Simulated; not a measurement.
**RuCl+ (quintet): inputs that go wrong**

3 inputs are run for RuCl+ (quintet) as typed; the log has to tell whether the result can be used and what must change.

Program: an electronic-structure code, Gaussian basis. Level of theory: the settings change from run to run. These are calculated values, not measurements.

14 further runs of the same task are left out: 4 that didn't finish, 10 set aside as unsound or not needed. Runs told in other sessions of the task aren't counted.

**1. The system**

The geometry is a PBE0/def2-TZVP stationary point (not a proven minimum) of the parent state, kept for this charge and spin. No spin-orbit coupling is included. Elements past krypton take def2 core potentials.

2 atoms, charge 1, spin multiplicity 5.

Atoms are counted from 1 here; the program's logs count them from 0.

Bond lengths: Ru1–Cl2 2.280 Å.

**2. Try 1**

Contents of in.yaml:

```yaml
crystal:
  periodic: [false, false, false]
  atoms:
    - {symbol: Ru, position_ang: [0.000000, 0.000000, 0.000000]}
    - {symbol: Cl, position_ang: [0.000000, 0.000000, 2.280400]}
basis:
  gaussian: {orbitals: def2-SVP}
total_charge: 1
correlation: {active_space: {window: {electrons: 6, orbitals: 6}}}
accuracy: high
magnetization: {spin_polarized: true, initial_magnetization: 4}
```

Launch:

```console
dft run in.yaml --threads 1 --pin off --events-out ev --progress --plain --max-ram 2393MiB
```

Output:

```text
Error: invalid value for `correlation.active_space`: it starts from restricted Hartree–Fock orbitals; set hamiltonian.xc: hf without magnetization.spin_polarized
```

It took 0.03 s on 1 thread of Arm Neoverse V2, shared host.

Diagnosis: The run was refused. An active space is asked on unrestricted orbitals. Cure: drop spin_polarized: true.

**3. Try 2**

Contents of in.yaml:

```yaml
crystal:
  periodic: [false, false, false]
  atoms:
    - {symbol: Ru, position_ang: [0.000000, 0.000000, 0.000000]}
    - {symbol: Cl, position_ang: [0.000000, 0.000000, 2.280400]}
basis:
  gaussian: {orbitals: def2-SVP}
total_charge: 1
magnetization: {spin_polarized: false, initial_magnetization: 4}
correlation: {active_space: {ras: {orbitals: [5, 4, 31], electrons: 34, max_holes: 2, max_particles: 2}, fixed_orbitals: true}}
```

The command is unchanged.

Output:

```text
Functional definition: HF
  name "HF"
  cite "Fock, Z. Phys. 61, 126 (1930) doi:10.1007/BF01340294"
  parent pbe
  exchange = exact_x
  correlation = 0
490 factors; integrals over basis functions are off by at most 3.6e-4 eV
mean field evaluation 1: about -15052.2462 eV, gradient 2.0e1 eV
mean field evaluation 2: about -15052.3527 eV, gradient 2.0e1 eV
mean field evaluation 4: about -15053.8828 eV, gradient 6.6e0 eV
mean field evaluation 8: about -15054.1877 eV, gradient 5.4e-1 eV
mean field evaluation 16: about -15047.9101 eV, gradient 3.4e1 eV
mean field evaluation 32: about -15052.1182 eV, gradient 1.1e0 eV
mean field evaluation 64: about -15052.2382 eV, gradient 8.7e-1 eV
mean field evaluation 96: about -15054.1871 eV, gradient 3.6e-1 eV
mean field evaluation 128: about -15054.0739 eV, gradient 4.9e-1 eV
mean field evaluation 160: about -15053.8387 eV, gradient 3.2e-3 eV
mean field evaluation 192: about -15053.5449 eV, gradient 8.3e-1 eV
mean field evaluation 224: about -15054.1863 eV, gradient 2.6e-1 eV
mean field evaluation 256: about -15054.1881 eV, gradient 3.3e-1 eV
mean field -15054.18908749 eV, -553.2312448696 hartree, gradient 2.3e-6 eV, S^2 6.000000; 21 other end points of the search recorded, 0 dependent functions left out
reference -15054.18908749 eV, -553.2312448696 hartree; 18, 14 occupied and 31, 35 virtual orbitals, 490 factors
Error: 34 electrons in 40 orbitals form no window around the highest filled level of the reference
```

It took 2.7 s on 1 thread of Arm Neoverse V2, shared host.

Diagnosis: The run stopped with an error. The electron count of the restricted space is wrong. To mend it, count the correlated electrons again.

**4. Try 3**

Contents of in.yaml:

```yaml
crystal:
  periodic: [false, false, false]
  atoms:
    - {symbol: Ru, position_ang: [0.000000, 0.000000, 0.000000]}
    - {symbol: Cl, position_ang: [0.000000, 0.000000, 2.280400]}
basis:
  gaussian: {orbitals: def2-TZVPP}
total_charge: 1
magnetization: {spin_polarized: false, initial_magnetization: 4}
correlation: {method: ccsdtq, electrons: all}
output: {forces: true}
```

The command is unchanged.

Output:

```text
Functional definition: HF
  name "HF"
  cite "Fock, Z. Phys. 61, 126 (1930) doi:10.1007/BF01340294"
  parent pbe
  exchange = exact_x
  correlation = 0
1148 factors; integrals over basis functions are off by at most 2.1e-7 eV
mean field evaluation 1: about -15057.0153 eV, gradient 2.5e1 eV
mean field evaluation 2: about -15057.2064 eV, gradient 2.5e1 eV
mean field evaluation 4: about -15058.9809 eV, gradient 6.2e0 eV
mean field evaluation 8: about -15059.1769 eV, gradient 4.9e-1 eV
mean field evaluation 16: about -15059.1779 eV, gradient 2.2e-6 eV
mean field evaluation 32: about -15059.1769 eV, gradient 4.7e-1 eV
mean field evaluation 64: about -15058.8902 eV, gradient 6.4e0 eV
mean field evaluation 96: about -15058.8375 eV, gradient 1.1e0 eV
mean field evaluation 128: about -15059.1601 eV, gradient 8.9e-1 eV
mean field evaluation 160: about -15052.8733 eV, gradient 3.2e1 eV
mean field evaluation 192: about -15059.0001 eV, gradient 1.5e0 eV
mean field evaluation 224: about -15058.4238 eV, gradient 1.5e-4 eV
mean field evaluation 256: about -15059.1161 eV, gradient 2.9e0 eV
mean field evaluation 288: about -15055.7786 eV, gradient 4.1e0 eV
mean field evaluation 320: about -15058.4936 eV, gradient 1.2e1 eV
mean field evaluation 352: about -15057.1078 eV, gradient 9.3e-2 eV
mean field evaluation 384: about -15055.3683 eV, gradient 1.3e1 eV
mean field evaluation 416: about -15056.8751 eV, gradient 2.0e-2 eV
mean field evaluation 448: about -15059.1779 eV, gradient 6.3e-2 eV
mean field evaluation 480: about -15054.6072 eV, gradient 2.4e1 eV
mean field evaluation 512: about -15058.4238 eV, gradient 1.3e-3 eV
mean field evaluation 544: about -15054.5831 eV, gradient 1.3e-1 eV
mean field evaluation 576: about -15054.6766 eV, gradient 3.6e-1 eV
mean field evaluation 608: about -15054.2496 eV, gradient 2.0e0 eV
mean field evaluation 640: about -15053.9936 eV, gradient 9.2e-1 eV
mean field evaluation 672: about -15056.9996 eV, gradient 2.6e1 eV
mean field evaluation 704: about -15056.8753 eV, gradient 1.3e-1 eV
mean field evaluation 736: about -15056.7973 eV, gradient 3.2e0 eV
mean field evaluation 768: about -15057.1084 eV, gradient 2.9e-3 eV
mean field evaluation 800: about -15056.9054 eV, gradient 3.7e-2 eV
mean field evaluation 832: about -15059.1779 eV, gradient 1.7e-3 eV
mean field evaluation 864: about -15058.8089 eV, gradient 6.4e-4 eV
mean field evaluation 896: about -15056.2527 eV, gradient 3.7e0 eV
mean field evaluation 928: about -15054.1231 eV, gradient 3.0e1 eV
mean field evaluation 960: about -15052.5932 eV, gradient 3.4e1 eV
mean field evaluation 992: about -15057.8165 eV, gradient 1.5e0 eV
mean field evaluation 1024: about -15056.8290 eV, gradient 1.9e0 eV
mean field evaluation 1056: about -15057.1080 eV, gradient 6.4e-2 eV
mean field evaluation 1088: about -15056.8697 eV, gradient 2.1e-1 eV
mean field evaluation 1120: about -15057.7194 eV, gradient 2.8e0 eV
mean field evaluation 1152: about -15056.1915 eV, gradient 1.4e0 eV
mean field evaluation 1184: about -15059.1779 eV, gradient 5.0e-2 eV
mean field evaluation 1216: about -15056.0073 eV, gradient 8.2e-1 eV
mean field evaluation 1248: about -15058.5391 eV, gradient 8.9e-1 eV
mean field evaluation 1280: about -15054.2280 eV, gradient 4.9e-1 eV
mean field evaluation 1312: about -15054.2661 eV, gradient 5.1e-1 eV
mean field evaluation 1344: about -15055.2779 eV, gradient 1.7e1 eV
mean field evaluation 1376: about -15059.1756 eV, gradient 1.5e-1 eV
mean field evaluation 1408: about -15059.1633 eV, gradient 6.5e-1 eV
mean field evaluation 1440: about -15056.8974 eV, gradient 1.9e0 eV
mean field evaluation 1472: about -15057.0164 eV, gradient 1.2e0 eV
mean field evaluation 1504: about -15054.4006 eV, gradient 2.7e1 eV
mean field evaluation 1536: about -15056.1380 eV, gradient 5.1e-3 eV
mean field evaluation 1568: about -15055.9469 eV, gradient 1.4e-1 eV
mean field evaluation 1600: about -15056.8756 eV, gradient 2.3e-2 eV
mean field evaluation 1632: about -15055.4787 eV, gradient 1.6e0 eV
mean field evaluation 1664: about -15055.8995 eV, gradient 7.0e0 eV
mean field evaluation 1696: about -15058.7956 eV, gradient 6.4e-1 eV
mean field evaluation 1728: about -15059.1467 eV, gradient 1.2e0 eV
mean field evaluation 1760: about -15059.1779 eV, gradient 2.4e-4 eV
mean field evaluation 1792: about -15057.0967 eV, gradient 3.1e-1 eV
mean field evaluation 1824: about -15054.6903 eV, gradient 2.1e1 eV
mean field evaluation 1856: about -15056.8751 eV, gradient 5.1e-3 eV
mean field evaluation 1888: about -15056.8756 eV, gradient 4.3e-3 eV
mean field evaluation 1920: about -15056.8678 eV, gradient 1.7e0 eV
mean field evaluation 1952: about -15055.9471 eV, gradient 3.7e-2 eV
mean field evaluation 1984: about -15056.9268 eV, gradient 1.1e0 eV
mean field -15059.17793516 eV, -553.4145816396 hartree, gradient 2.3e-6 eV, S^2 6.000000; 28 other end points of the search recorded, 0 dependent functions left out
mean field evaluation 2016: about -15057.5095 eV, gradient 1.5e1 eV
mean field evaluation 2048: about -15059.2247 eV, gradient 5.0e-1 eV
mean field evaluation 2080: about -15059.0005 eV, gradient 2.9e-3 eV
mean field evaluation 2112: about -15058.6466 eV, gradient 1.0e0 eV
mean field evaluation 2144: about -15058.8941 eV, gradient 1.9e0 eV
determinant -15059.17793516 eV, -553.4145816396 hartree, with singles and doubles -15081.67892837 eV, -554.2414778885 hartree
determinant -15058.80893986 eV, -553.4010213125 hartree, with singles and doubles -15081.24973560 eV, -554.2257053452 hartree
Error: SIGTERM received: run cancelled behind 2167 evaluations of the mean field
```

It took 93 s on 1 thread of Arm Neoverse V2, shared host.

What is wrong: The run was cut at its time limit. The job is too large for the time given. Cure: a smaller basis or space, or a lower level; a longer limit helps only where the log shows it near its end.

**5. How the runs ended**

```csv
try,level,ended,cause,time
1,"CASSCF(6,6)/def2-SVP",refused,an active space is asked on unrestricted orbitals,0.03 s
2,CISD/def2-SVP,stopped by an error,the electron count of the restricted space is wrong,2.7 s
3,CCSDTQ on ROHF/def2-TZVPP,cut at its time limit,the job is too large for the time given,93 s
```

1 refused, 1 stopped by an error, 1 cut at its time limit.
